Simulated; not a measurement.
# K2Si4O9: field gradients as cell or settings change, part 2 of 4

Aim: follow the field gradients at the nuclei of K2Si4O9 through further changes. The cell is a computed entry of the Materials Project. Its positions were relaxed in an earlier run. Planned: a check of accuracy; a check of chi_scale with ecutwfc with symmetry; a check of grid with lower_state_search with symmetry; z stretched by +3 %.

DFT, PBE, plane-wave PAW, default files, scalar-relativistic, as far as a step names no other. Earlier steps stand in the parts before.

## (3) Settings changed: scf.initial_density.chi_scale = 0.0, basis.ecutwfc = 550 eV, crystal.symmetry = detect: false

input.yaml

```yaml
crystal:
  lattice:
    - [4.9389048056, 0.0, 0.0]
    - [0.1345491764, 8.3453360826, 0.0]
    - [0.0675217786, 3.9185192812, 11.4732111576]
  atoms:
    - { symbol: K, position: [0.7444155114, 0.5866168412, 0.3485824309] }
    - { symbol: K, position: [0.2555844886, 0.4133831588, 0.6514175691] }
    - { symbol: K, position: [0.2343763591, 0.9365061225, 0.1403666954] }
    - { symbol: K, position: [0.7656236409, 0.0634938775, 0.8596333046] }
    - { symbol: Si, position: [0.7124446848, 0.1831658061, 0.5540083605] }
    - { symbol: Si, position: [0.2017176112, 0.4417588226, 0.1455492393] }
    - { symbol: Si, position: [0.206731816, 0.1983533371, 0.3985220862] }
    - { symbol: Si, position: [0.2875553152, 0.8168341939, 0.4459916395] }
    - { symbol: Si, position: [0.793268184, 0.8016466629, 0.6014779138] }
    - { symbol: Si, position: [0.7982823888, 0.5582411774, 0.8544507607] }
    - { symbol: Si, position: [0.7027669796, 0.6713959357, 0.0629711312] }
    - { symbol: Si, position: [0.2972330204, 0.3286040643, 0.9370288688] }
    - { symbol: O, position: [0.7130019488, 0.647553027, 0.7182553958] }
    - { symbol: O, position: [0.8928212586, 0.2264534962, 0.4316327977] }
    - { symbol: O, position: [0.3850975992, 0.6080414379, 0.08974933] }
    - { symbol: O, position: [0.2869980512, 0.352446973, 0.2817446042] }
    - { symbol: O, position: [0.3944185353, 0.2068029298, 0.5062806625] }
    - { symbol: O, position: [0.1071787414, 0.7735465038, 0.5683672023] }
    - { symbol: O, position: [0.6055814647, 0.7931970702, 0.4937193375] }
    - { symbol: O, position: [0.7586526111, 0.696873647, 0.9227116594] }
    - { symbol: O, position: [0.6149024008, 0.3919585621, 0.91025067] }
    - { symbol: O, position: [0.2413473889, 0.303126353, 0.0772883406] }
    - { symbol: O, position: [0.8853858668, 0.5031292136, 0.1406533484] }
    - { symbol: O, position: [0.2429507605, 0.0205134119, 0.3714309544] }
    - { symbol: O, position: [0.1146141332, 0.4968707864, 0.8593466516] }
    - { symbol: O, position: [0.7664071435, 0.3001366459, 0.6301783528] }
    - { symbol: O, position: [0.7570492395, 0.9794865881, 0.6285690456] }
    - { symbol: O, position: [0.2335928565, 0.6998633541, 0.3698216472] }
    - { symbol: O, position: [0.2502465839, 0.1631812531, 0.9048648418] }
    - { symbol: O, position: [0.7497534161, 0.8368187469, 0.0951351582] }
  symmetry: { detect: false }
kpoints:
  mp_grid: { grid: [4, 3, 2] }
scf:
  occupations: { method: fermi_dirac, width: 0.02 }
  initial_density: { chi_scale: 0.0 }
hamiltonian:
  xc: pbe
  pseudopotentials: { kind: paw }
output:
  forces: true
  stress: true
  populations: true
  efg:
    quadrupole_moments_barn: { K: 0.0603, O: -0.02558 }
    contact_densities: true
basis:
  ecutwfc: "550 eV"
```

Launch:

```sh
$ dft run input.yaml --threads 1 --pin off --max-ram 3072MiB --backend cpu --events-out ev --progress --plain --runs-dir out
```

Standard output:

```text
Warning: RAYON_NUM_THREADS=1 ignored (pool sized by the plan → 1); use --threads N
Engine: dft, x86_64-unknown-linux-gnu
Pseudopotentials: kind: paw
Pseudopotential: K, paw, valence charge 9, recommended cutoff 420 eV (normal), K.paw
Pseudopotential: Si, paw, valence charge 4, recommended cutoff 420 eV (normal), Si.paw
Pseudopotential: O, paw, valence charge 6, recommended cutoff 420 eV (normal), O.paw
Functional definition: PBE
  parameter kappa = 0.804
  parameter beta = 0.06672455060314922
  exchange = pbe_x(kappa = kappa, mu = beta*pi^2/3)
  correlation = pbe_c(beta = beta)
Crystal: 30 atoms, lattice volume = 472.889 Å³
Basis set: ecut = 550 eV, 13863 PW (Γ), exchange–correlation on 80×128×192 points (8 copies of the dense FFT grid, shifted against one another)
Bands: 118, of which v1, the nominal top of the filled ones, is band 88 counted from 1 (87 counted from 0)
Symmetry: 1 space group operations
k-points: 14 of 24 (time reversal used)
Non-local potential: K, projectors of the file, l = 0: 3, l = 1: 2, l = 2: 2
Non-local potential: Si, projectors of the file, l = 0: 2, l = 1: 2, l = 2: 2
Non-local potential: O, projectors of the file, l = 0: 2, l = 1: 2, l = 2: 1
PAW form: soft (Blöchl's): semilocal exchange-correlation on the pseudo side does not see the compensation charge
PAW one-centre angular grid: K, 110 points (default); XC on 64 Gauss nodes
PAW one-centre angular grid: Si, 110 points (default); XC on 64 Gauss nodes
PAW one-centre angular grid: O, 110 points (default); XC on 64 Gauss nodes
Initial density: superposition of atomic densities (chi_scale 0, normalization cell)
Initial wavefunctions: pseudopotential atomic-orbital guess
Functional: x = pbe(κ = 0.804, μ = 0.2195149727645171), c = pbe(β = 0.06672455060314922)
SCF iter   1: F=—  HF=-21516.436556 eV  |F-HF|=—  |Δ(HF+E_count)|=         —  Δρ=1.45e-1  dr2=9.92e1  ethr=3.10e-3  ⟨swp⟩=6.2  Hψ=7360  notcnv=0  defer=123
preconditioner: auto → Resta (q_TF=auto, 2.314 Å⁻¹)  ε∞=2.5  [insulator: Δε(μ)=7.441 eV  Ē_g=18.393 eV  σ=0.020 eV  W_gap=1.00  n_scr=100 (ndim 8)  ℏωp=22.7 eV  f_vac=0.071  D(μ)=0.00/eV (n_scr^D=0)  ε∞_Penn≈2.5]
SCF iter   2: F=—  HF=-21487.139817 eV  |F-HF|=—  |Δ(HF+E_count)|=    2.93e1  Δρ=5.21e-2  dr2=5.45e0  ethr=3.10e-3  ⟨swp⟩=4.0  Hψ=4010  notcnv=0  defer=346
SCF iter   3: F=—  HF=-21486.291170 eV  |F-HF|=—  |Δ(HF+E_count)|=   8.49e-1  Δρ=2.30e-2  dr2=1.81e0  ethr=3.10e-3  ⟨swp⟩=2.0  Hψ=2204  notcnv=0  defer=346
SCF iter   4: F=—  HF=-21486.363930 eV  |F-HF|=—  |Δ(HF+E_count)|=   7.28e-2  Δρ=1.78e-2  dr2=1.11e0  ethr=1.03e-3  ⟨swp⟩=2.8  Hψ=2700  notcnv=0  defer=345
SCF iter   5: F=—  HF=-21486.141773 eV  |F-HF|=—  |Δ(HF+E_count)|=   2.22e-1  Δρ=3.37e-3  dr2=5.05e-2  ethr=6.32e-4  ⟨swp⟩=2.3  Hψ=2681  notcnv=0  defer=345
SCF iter   6: F=—  HF=-21486.156057 eV  |F-HF|=—  |Δ(HF+E_count)|=   1.43e-2  Δρ=4.91e-4  dr2=1.76e-3  ethr=2.87e-5  ⟨swp⟩=3.6  Hψ=2452  notcnv=0  defer=345
SCF iter   7: F=—  HF=-21486.157101 eV  |F-HF|=—  |Δ(HF+E_count)|=   1.04e-3  Δρ=3.18e-4  dr2=4.16e-4  ethr=9.99e-7  ⟨swp⟩=2.1  Hψ=2552  notcnv=0  defer=345
SCF iter   8: F=—  HF=-21486.157021 eV  |F-HF|=—  |Δ(HF+E_count)|=   7.91e-5  Δρ=8.60e-5  dr2=3.43e-5  ethr=2.36e-7  ⟨swp⟩=2.0  Hψ=2545  notcnv=0  defer=345
SCF iter   9: F=—  HF=-21486.157111 eV  |F-HF|=—  |Δ(HF+E_count)|=   8.97e-5  Δρ=1.76e-5  dr2=1.82e-6  ethr=1.95e-8  ⟨swp⟩=2.0  Hψ=2598  notcnv=0  defer=345
SCF iter  10: F=—  HF=-21486.157111 eV  |F-HF|=—  |Δ(HF+E_count)|=   6.68e-7  Δρ=1.12e-5  dr2=4.62e-7  ethr=1.04e-9  ⟨swp⟩=2.0  Hψ=2467  notcnv=0  defer=345
SCF iter  11: F=-21486.157110 eV  HF=-21486.157110 eV  |F-HF|=9.95e-9  |Δ(HF+E_count)|=   9.18e-8  Δρ=3.30e-6  dr2=4.12e-8  ethr=5.68e-11  ⟨swp⟩=16.3  Hψ=12578  notcnv=0
SCF 1 converged in 11 iterations: F = -21486.157110 eV  dr2 = 4.12e-8
SCF converged after 11 iterations
Free energy (F): -21486.157110 eV
Harris-Foulkes:  -21486.157110 eV  (|F-HF|=9.95e-9)
Internal energy: -21486.157110 eV  (E = F + TS)
E sigma→0 (E₀):  -21486.157110 eV
Fermi energy:    4.868189 eV
--- Per-component energies (eV) ---
  E_band       = -1039.427293
  E_kinetic    = 4581.481937
  E_local      = -12144.080904  (includes V_loc(G=0)·N_el)
  E_nonlocal   = 1109.337398
  E_hartree    = 4480.416555
  E_xc         = -2327.979096
  E_vxc        = -2751.745674  (∫ρ·V_xc dr)
  E_paw        = -10089.802942  (= ΣΔE_a)
  E_vpaw       = -795.266876  (= ΣTr[D̂ρ^β])
  E_aug_tail   = 0.011667  (compensation charges beyond the density's cutoff)
  E_ewald      = -7095.541727
  E_smearing   = -0.000000  (= −TS)
  E_closure    = 0.000000  (closes the sum)
  Σ components = -21486.157110   (vs F -21486.157110, Δ=0.00e0)
--- Forces (eV/Å), atoms counted from 1 ---
  atom   1  K      0.00021483     0.00098825     0.00236624
  atom   2  K     -0.00021535    -0.00098830    -0.00236678
  atom   3  K     -0.00006154     0.00049179    -0.00272138
  atom   4  K      0.00006128    -0.00049192     0.00272117
  atom   5  Si     0.00420855    -0.00261650    -0.00626333
  atom   6  Si    -0.00117834    -0.00428028     0.01122583
  atom   7  Si     0.00957814     0.00849049     0.01818032
  atom   8  Si    -0.00420730     0.00262313     0.00626801
  atom   9  Si    -0.00957603    -0.00848961    -0.01818211
  atom  10  Si     0.00117918     0.00428031    -0.01122344
  atom  11  Si    -0.00501118    -0.00226088    -0.00692487
  atom  12  Si     0.00501314     0.00226650     0.00692731
  atom  13  O      0.00474173     0.00100320     0.00769481
  atom  14  O     -0.00215961    -0.00104059     0.00245533
  atom  15  O      0.00216699     0.00237647    -0.00003316
  atom  16  O     -0.00474289    -0.00100567    -0.00769420
  atom  17  O     -0.00508530    -0.00650565    -0.00544676
  atom  18  O      0.00215792     0.00104246    -0.00245416
  atom  19  O      0.00508734     0.00650693     0.00544813
  atom  20  O      0.00262004     0.00150722     0.00655408
  atom  21  O     -0.00216767    -0.00237300     0.00003200
  atom  22  O     -0.00261935    -0.00150708    -0.00655504
  atom  23  O      0.00440272     0.00502152    -0.00014005
  atom  24  O     -0.00309891    -0.00902788    -0.01780951
  atom  25  O     -0.00440420    -0.00502221     0.00014188
  atom  26  O      0.00041812     0.00448629    -0.00106745
  atom  27  O      0.00309911     0.00903045     0.01781000
  atom  28  O     -0.00042071    -0.00449592     0.00106162
  atom  29  O     -0.00019311    -0.00460596     0.00041760
  atom  30  O      0.00019230     0.00460096    -0.00041980
  max |Σ_I F_I| component: 4.53e-6 eV/Å
--- Stress (GPa, compression-positive) ---
        1.343773      -0.040391      -0.036514
       -0.040392       1.572268       0.047350
       -0.036516       0.047350       1.395874
  P = ⅓ Tr σ = 1.4373 GPa (14.373 kbar)
--- PAW observables at the nuclei: V_zz in 10²¹ V/m², potentials from the cell's mean, atoms counted from 1 ---
  atom   1  K  V_zz =    -2.464225   η = 0.6943   by run symmetry: not_imposed   C_q = -3.5930 MHz
            electrostatic potential = -2064.098153 V   contact ρ = 34766.774460 e/Å³
  atom   2  K  V_zz =    -2.464221   η = 0.6943   by run symmetry: not_imposed   C_q = -3.5930 MHz
            electrostatic potential = -2064.098156 V   contact ρ = 34766.774458 e/Å³
  atom   3  K  V_zz =    +1.651703   η = 0.2003   by run symmetry: not_imposed   C_q = +2.4083 MHz
            electrostatic potential = -2064.493049 V   contact ρ = 34766.782698 e/Å³
  atom   4  K  V_zz =    +1.651702   η = 0.2003   by run symmetry: not_imposed   C_q = +2.4083 MHz
            electrostatic potential = -2064.493050 V   contact ρ = 34766.782697 e/Å³
  atom   5  Si V_zz =    -4.979630   η = 0.0740   by run symmetry: not_imposed
            electrostatic potential = -1354.667454 V   contact ρ = 12802.582137 e/Å³
  atom   6  Si V_zz =    -0.478624   η = 0.7239   by run symmetry: not_imposed
            electrostatic potential = -1353.855742 V   contact ρ = 12801.797875 e/Å³
  atom   7  Si V_zz =    -0.400021   η = 0.4307   by run symmetry: not_imposed
            electrostatic potential = -1353.795905 V   contact ρ = 12801.746783 e/Å³
  atom   8  Si V_zz =    -4.979632   η = 0.0740   by run symmetry: not_imposed
            electrostatic potential = -1354.667459 V   contact ρ = 12802.582150 e/Å³
  atom   9  Si V_zz =    -0.400019   η = 0.4307   by run symmetry: not_imposed
            electrostatic potential = -1353.795908 V   contact ρ = 12801.746785 e/Å³
  atom  10  Si V_zz =    -0.478625   η = 0.7239   by run symmetry: not_imposed
            electrostatic potential = -1353.855744 V   contact ρ = 12801.797873 e/Å³
  atom  11  Si V_zz =    -4.996184   η = 0.0967   by run symmetry: not_imposed
            electrostatic potential = -1354.748952 V   contact ρ = 12802.631897 e/Å³
  atom  12  Si V_zz =    -4.996185   η = 0.0967   by run symmetry: not_imposed
            electrostatic potential = -1354.748958 V   contact ρ = 12802.631901 e/Å³
  atom  13  O  V_zz =    +9.195062   η = 0.3309   by run symmetry: not_imposed   C_q = -5.6873 MHz
            electrostatic potential = -618.023705 V   contact ρ = 2153.769874 e/Å³
  atom  14  O  V_zz =    +8.561686   η = 0.3277   by run symmetry: not_imposed   C_q = -5.2956 MHz
            electrostatic potential = -618.194913 V   contact ρ = 2154.331633 e/Å³
  atom  15  O  V_zz =    +8.944052   η = 0.1893   by run symmetry: not_imposed   C_q = -5.5321 MHz
            electrostatic potential = -618.320437 V   contact ρ = 2154.025549 e/Å³
  atom  16  O  V_zz =    +9.195066   η = 0.3309   by run symmetry: not_imposed   C_q = -5.6873 MHz
            electrostatic potential = -618.023732 V   contact ρ = 2153.769883 e/Å³
  atom  17  O  V_zz =    +8.830218   η = 0.1953   by run symmetry: not_imposed   C_q = -5.4617 MHz
            electrostatic potential = -618.185752 V   contact ρ = 2154.042002 e/Å³
  atom  18  O  V_zz =    +8.561689   η = 0.3277   by run symmetry: not_imposed   C_q = -5.2956 MHz
            electrostatic potential = -618.194936 V   contact ρ = 2154.331639 e/Å³
  atom  19  O  V_zz =    +8.830216   η = 0.1953   by run symmetry: not_imposed   C_q = -5.4617 MHz
            electrostatic potential = -618.185745 V   contact ρ = 2154.042000 e/Å³
  atom  20  O  V_zz =    +8.362104   η = 0.4390   by run symmetry: not_imposed   C_q = -5.1721 MHz
            electrostatic potential = -618.256966 V   contact ρ = 2154.524864 e/Å³
  atom  21  O  V_zz =    +8.944058   η = 0.1893   by run symmetry: not_imposed   C_q = -5.5321 MHz
            electrostatic potential = -618.320486 V   contact ρ = 2154.025562 e/Å³
  atom  22  O  V_zz =    +8.362104   η = 0.4390   by run symmetry: not_imposed   C_q = -5.1721 MHz
            electrostatic potential = -618.256974 V   contact ρ = 2154.524866 e/Å³
  atom  23  O  V_zz =    +8.701552   η = 0.3017   by run symmetry: not_imposed   C_q = -5.3821 MHz
            electrostatic potential = -618.280455 V   contact ρ = 2154.320054 e/Å³
  atom  24  O  V_zz =    +8.648477   η = 0.3181   by run symmetry: not_imposed   C_q = -5.3493 MHz
            electrostatic potential = -618.189422 V   contact ρ = 2154.286856 e/Å³
  atom  25  O  V_zz =    +8.701556   η = 0.3017   by run symmetry: not_imposed   C_q = -5.3821 MHz
            electrostatic potential = -618.280492 V   contact ρ = 2154.320063 e/Å³
  atom  26  O  V_zz =    +4.015585   η = 0.1834   by run symmetry: not_imposed   C_q = -2.4837 MHz
            electrostatic potential = -620.283388 V   contact ρ = 2156.795610 e/Å³
  atom  27  O  V_zz =    +8.648479   η = 0.3181   by run symmetry: not_imposed   C_q = -5.3493 MHz
            electrostatic potential = -618.189423 V   contact ρ = 2154.286855 e/Å³
  atom  28  O  V_zz =    +4.015571   η = 0.1834   by run symmetry: not_imposed   C_q = -2.4837 MHz
            electrostatic potential = -620.283276 V   contact ρ = 2156.795588 e/Å³
  atom  29  O  V_zz =    +4.194940   η = 0.2619   by run symmetry: not_imposed   C_q = -2.5947 MHz
            electrostatic potential = -620.363957 V   contact ρ = 2156.781771 e/Å³
  atom  30  O  V_zz =    +4.194947   η = 0.2619   by run symmetry: not_imposed   C_q = -2.5947 MHz
            electrostatic potential = -620.364018 V   contact ρ = 2156.781783 e/Å³
--- Band table (eV; the first three rows and the last of 14) ---
  k-point 0: bands = ["-24.8370", "-24.8313", "-24.4418", "-24.4301", "-17.5102", "-17.2121", "-17.1292", "-16.6836", "-16.3619", "-16.1334", "-16.0381", "-15.6474", "-15.6043", "-15.5339", "-15.5127", "-15.5047", "-15.4320", "-15.4163", "-13.4045", "-13.3551", "-13.3121", "-13.2514", "-8.4555", "-8.3887", "-8.3586", "-8.3562", "-8.3153", "-8.2862", "-7.9866", "-7.9860", "-7.9713", "-7.9560", "-7.9098", "-7.8925", "-6.9619", "-6.2546", "-6.2330", "-5.5846", "-4.7602", "-4.4501", "-4.0213", "-3.6425", "-3.6016", "-3.5366", "-3.4607", "-3.2857", "-3.1974", "-3.1713", "-1.9500", "-1.7675", "-1.3497", "-1.3141", "-1.1126", "-1.0887", "-0.9822", "-0.7909", "-0.6035", "-0.5418", "-0.4784", "-0.3923", "-0.2986", "-0.2156", "-0.0468", "0.1018", "0.2453", "0.2957", "0.3181", "0.4665", "0.5072", "0.6698", "0.6836", "0.7654", "0.8698", "0.9616", "1.0051", "1.0649", "1.1020", "1.1059", "1.1191", "1.2885", "2.2026", "2.2589", "2.2834", "2.3454", "2.3964", "2.3978", "2.4603", "2.4710", "7.1405", "8.6685", "8.9711", "9.8855", "9.9993", "10.0482", "10.1500", "10.4650", "10.5020", "10.7891", "11.0144", "11.1834", "11.2295", "11.3765", "11.4356", "11.4461", "11.4674", "11.5906", "11.5942", "11.7911", "11.8834", "12.0291", "12.0323", "12.2002", "12.2506", "12.3340", "12.3754", "12.6020", "12.6372", "12.7147"]
  k-point 1: bands = ["-24.8370", "-24.8313", "-24.4418", "-24.4301", "-17.4459", "-17.3948", "-16.8848", "-16.8079", "-16.3431", "-16.2806", "-15.7956", "-15.7643", "-15.6030", "-15.5328", "-15.5135", "-15.5057", "-15.4322", "-15.4161", "-13.4032", "-13.3545", "-13.3131", "-13.2520", "-8.4501", "-8.3929", "-8.3590", "-8.3558", "-8.3151", "-8.2867", "-7.9867", "-7.9859", "-7.9735", "-7.9584", "-7.9097", "-7.8887", "-6.8046", "-6.7056", "-5.7618", "-5.7225", "-4.7497", "-4.5793", "-3.8386", "-3.8206", "-3.5333", "-3.5039", "-3.4148", "-3.3492", "-3.1936", "-3.1917", "-1.8689", "-1.8668", "-1.3138", "-1.3057", "-1.1610", "-1.1183", "-0.9126", "-0.8915", "-0.5566", "-0.5066", "-0.3791", "-0.2956", "-0.2571", "-0.2078", "-0.1615", "-0.0562", "0.2311", "0.2791", "0.4047", "0.4348", "0.5455", "0.5873", "0.7049", "0.7798", "0.9180", "0.9239", "0.9849", "1.0458", "1.1052", "1.1218", "1.2046", "1.2282", "2.2338", "2.2515", "2.2882", "2.3250", "2.3767", "2.4017", "2.4627", "2.4689", "7.5816", "7.7287", "9.7650", "9.7749", "9.9526", "10.0990", "10.3916", "10.4303", "10.4925", "10.7056", "10.9167", "10.9355", "11.0526", "11.2514", "11.4284", "11.4959", "11.5102", "11.5974", "11.7380", "11.7671", "11.9484", "12.0265", "12.1357", "12.2129", "12.2654", "12.3938", "12.4062", "12.5036", "12.5627", "12.6078"]
  k-point 2: bands = ["-24.8370", "-24.8313", "-24.4418", "-24.4301", "-17.4751", "-17.3506", "-16.9562", "-16.7528", "-16.3484", "-16.2526", "-15.8727", "-15.7087", "-15.6043", "-15.5305", "-15.5165", "-15.5032", "-15.4318", "-15.4163", "-13.4017", "-13.3554", "-13.3037", "-13.2617", "-8.4522", "-8.3929", "-8.3569", "-8.3554", "-8.3145", "-8.2865", "-7.9893", "-7.9886", "-7.9727", "-7.9565", "-7.9091", "-7.8901", "-6.8774", "-6.6018", "-5.8824", "-5.6478", "-4.7718", "-4.5504", "-3.9062", "-3.7538", "-3.5443", "-3.5172", "-3.4248", "-3.3233", "-3.1967", "-3.1810", "-1.8996", "-1.8060", "-1.3419", "-1.2715", "-1.1249", "-1.1128", "-0.9089", "-0.7807", "-0.5532", "-0.5180", "-0.4214", "-0.3614", "-0.2987", "-0.2263", "-0.1376", "-0.0239", "0.2502", "0.3366", "0.3873", "0.4910", "0.5280", "0.6351", "0.6402", "0.7181", "0.8201", "0.9058", "1.0074", "1.0490", "1.0947", "1.1123", "1.1634", "1.2536", "2.1886", "2.2435", "2.2773", "2.3434", "2.3494", "2.3856", "2.4619", "2.5424", "7.6118", "8.5349", "8.9775", "9.2807", "9.5291", "10.2319", "10.4857", "10.6010", "10.6505", "10.6719", "10.9025", "11.0744", "11.2382", "11.2888", "11.3760", "11.4608", "11.4995", "11.6786", "11.7037", "11.8264", "11.9089", "12.0675", "12.0992", "12.1588", "12.2911", "12.4164", "12.4771", "12.5299", "12.6395", "12.6944"]
  k-point 13: bands = ["-24.8323", "-24.8317", "-24.4355", "-24.4328", "-17.1278", "-17.1071", "-16.7019", "-16.6920", "-16.3757", "-16.3456", "-16.1337", "-16.1234", "-15.6817", "-15.6650", "-15.6007", "-15.5894", "-15.5055", "-15.4998", "-13.4022", "-13.3976", "-13.2976", "-13.2921", "-8.4176", "-8.4142", "-8.3890", "-8.3853", "-8.2188", "-8.2168", "-8.0183", "-8.0172", "-7.9396", "-7.9202", "-7.8820", "-7.8691", "-6.2442", "-6.1580", "-5.3506", "-5.2744", "-4.8583", "-4.6190", "-4.4269", "-4.3703", "-3.4274", "-3.3993", "-3.2273", "-3.1980", "-3.1077", "-3.0385", "-1.7641", "-1.7192", "-1.5836", "-1.4710", "-1.2129", "-1.1798", "-0.6967", "-0.6389", "-0.5600", "-0.5181", "-0.5163", "-0.4790", "-0.2800", "-0.2136", "-0.1267", "-0.1007", "-0.0298", "0.0307", "0.1445", "0.3146", "0.3510", "0.5017", "0.6092", "0.6281", "0.7056", "0.8407", "0.9673", "1.0148", "1.0514", "1.0941", "1.1640", "1.3275", "2.1378", "2.1428", "2.3024", "2.3432", "2.3508", "2.3695", "2.4507", "2.4873", "9.3916", "9.4830", "9.6708", "9.7451", "9.9711", "10.0713", "10.3350", "10.4031", "10.4428", "10.5180", "10.6336", "10.6525", "10.7939", "10.9589", "11.0981", "11.1457", "11.3176", "11.3355", "11.4287", "11.5180", "11.6452", "11.7571", "11.8663", "11.9870", "12.1671", "12.2997", "12.4128", "12.6148", "12.6616", "12.8109"]
--- Löwdin populations: 30 sites ---
  site symbol       q [e]
     0      K      8.1339
     1      K      8.1339
     2      K      8.1346
     3      K      8.1346
     4     Si      2.3504
     5     Si      2.2434
     6     Si      2.2428
     7     Si      2.3504
     8     Si      2.2428
     9     Si      2.2434
    10     Si      2.3516
    11     Si      2.3516
    12      O      6.7890
    13      O      6.8096
    14      O      6.8069
    15      O      6.7890
    16      O      6.8136
    17      O      6.8096
    18      O      6.8136
    19      O      6.8030
    20      O      6.8069
    21      O      6.8030
    22      O      6.8095
    23      O      6.8016
    24      O      6.8095
    25      O      6.9487
    26      O      6.8016
    27      O      6.9487
    28      O      6.9465
    29      O      6.9465
  spilling = 0.011533 (of n_electrons = 176.000000)
```

Run time: 2.2 min. Hardware: 1 thread of an x86-64 CPU, shared host; peak memory 1.4 GiB.

At the end: gap on the mesh 4.60 eV, largest force 0.022 eV/Å, pressure 1.4 GPa.

What changed since step 1 (V_zz in 10²¹ V/m²; 11 of 15 rows, with the four largest changes of size):

```
site   atoms  V_zz, PBE relaxed  V_zz, new settings  η, PBE relaxed  η, new settings
  K1    1, 2              -2.46               -2.46            0.69             0.69
  K3    3, 4               1.65                1.65            0.20             0.20
 Si5    5, 8              -4.98               -4.98            0.07             0.07
 Si6   6, 10              -0.48               -0.48            0.73             0.72
 Si7    7, 9              -0.40               -0.40            0.43             0.43
Si11  11, 12              -5.00               -5.00            0.10             0.10
 O13  13, 16               9.17                9.20            0.33             0.33
 O14  14, 18               8.54                8.56            0.33             0.33
 O15  15, 21               8.92                8.94            0.19             0.19
 O20  20, 22               8.34                8.36            0.44             0.44
 O24  24, 27               8.62                8.65            0.32             0.32
```

The sizes of the gradients above 0.15 moved by 0.2 % in the median, 0.3 % at the site that moves most (small gradients counted from 0.15; O20, 8.339 to 8.362). The free energy moved by -3.2 meV/atom.

(Part 2 of 4 ends here.)
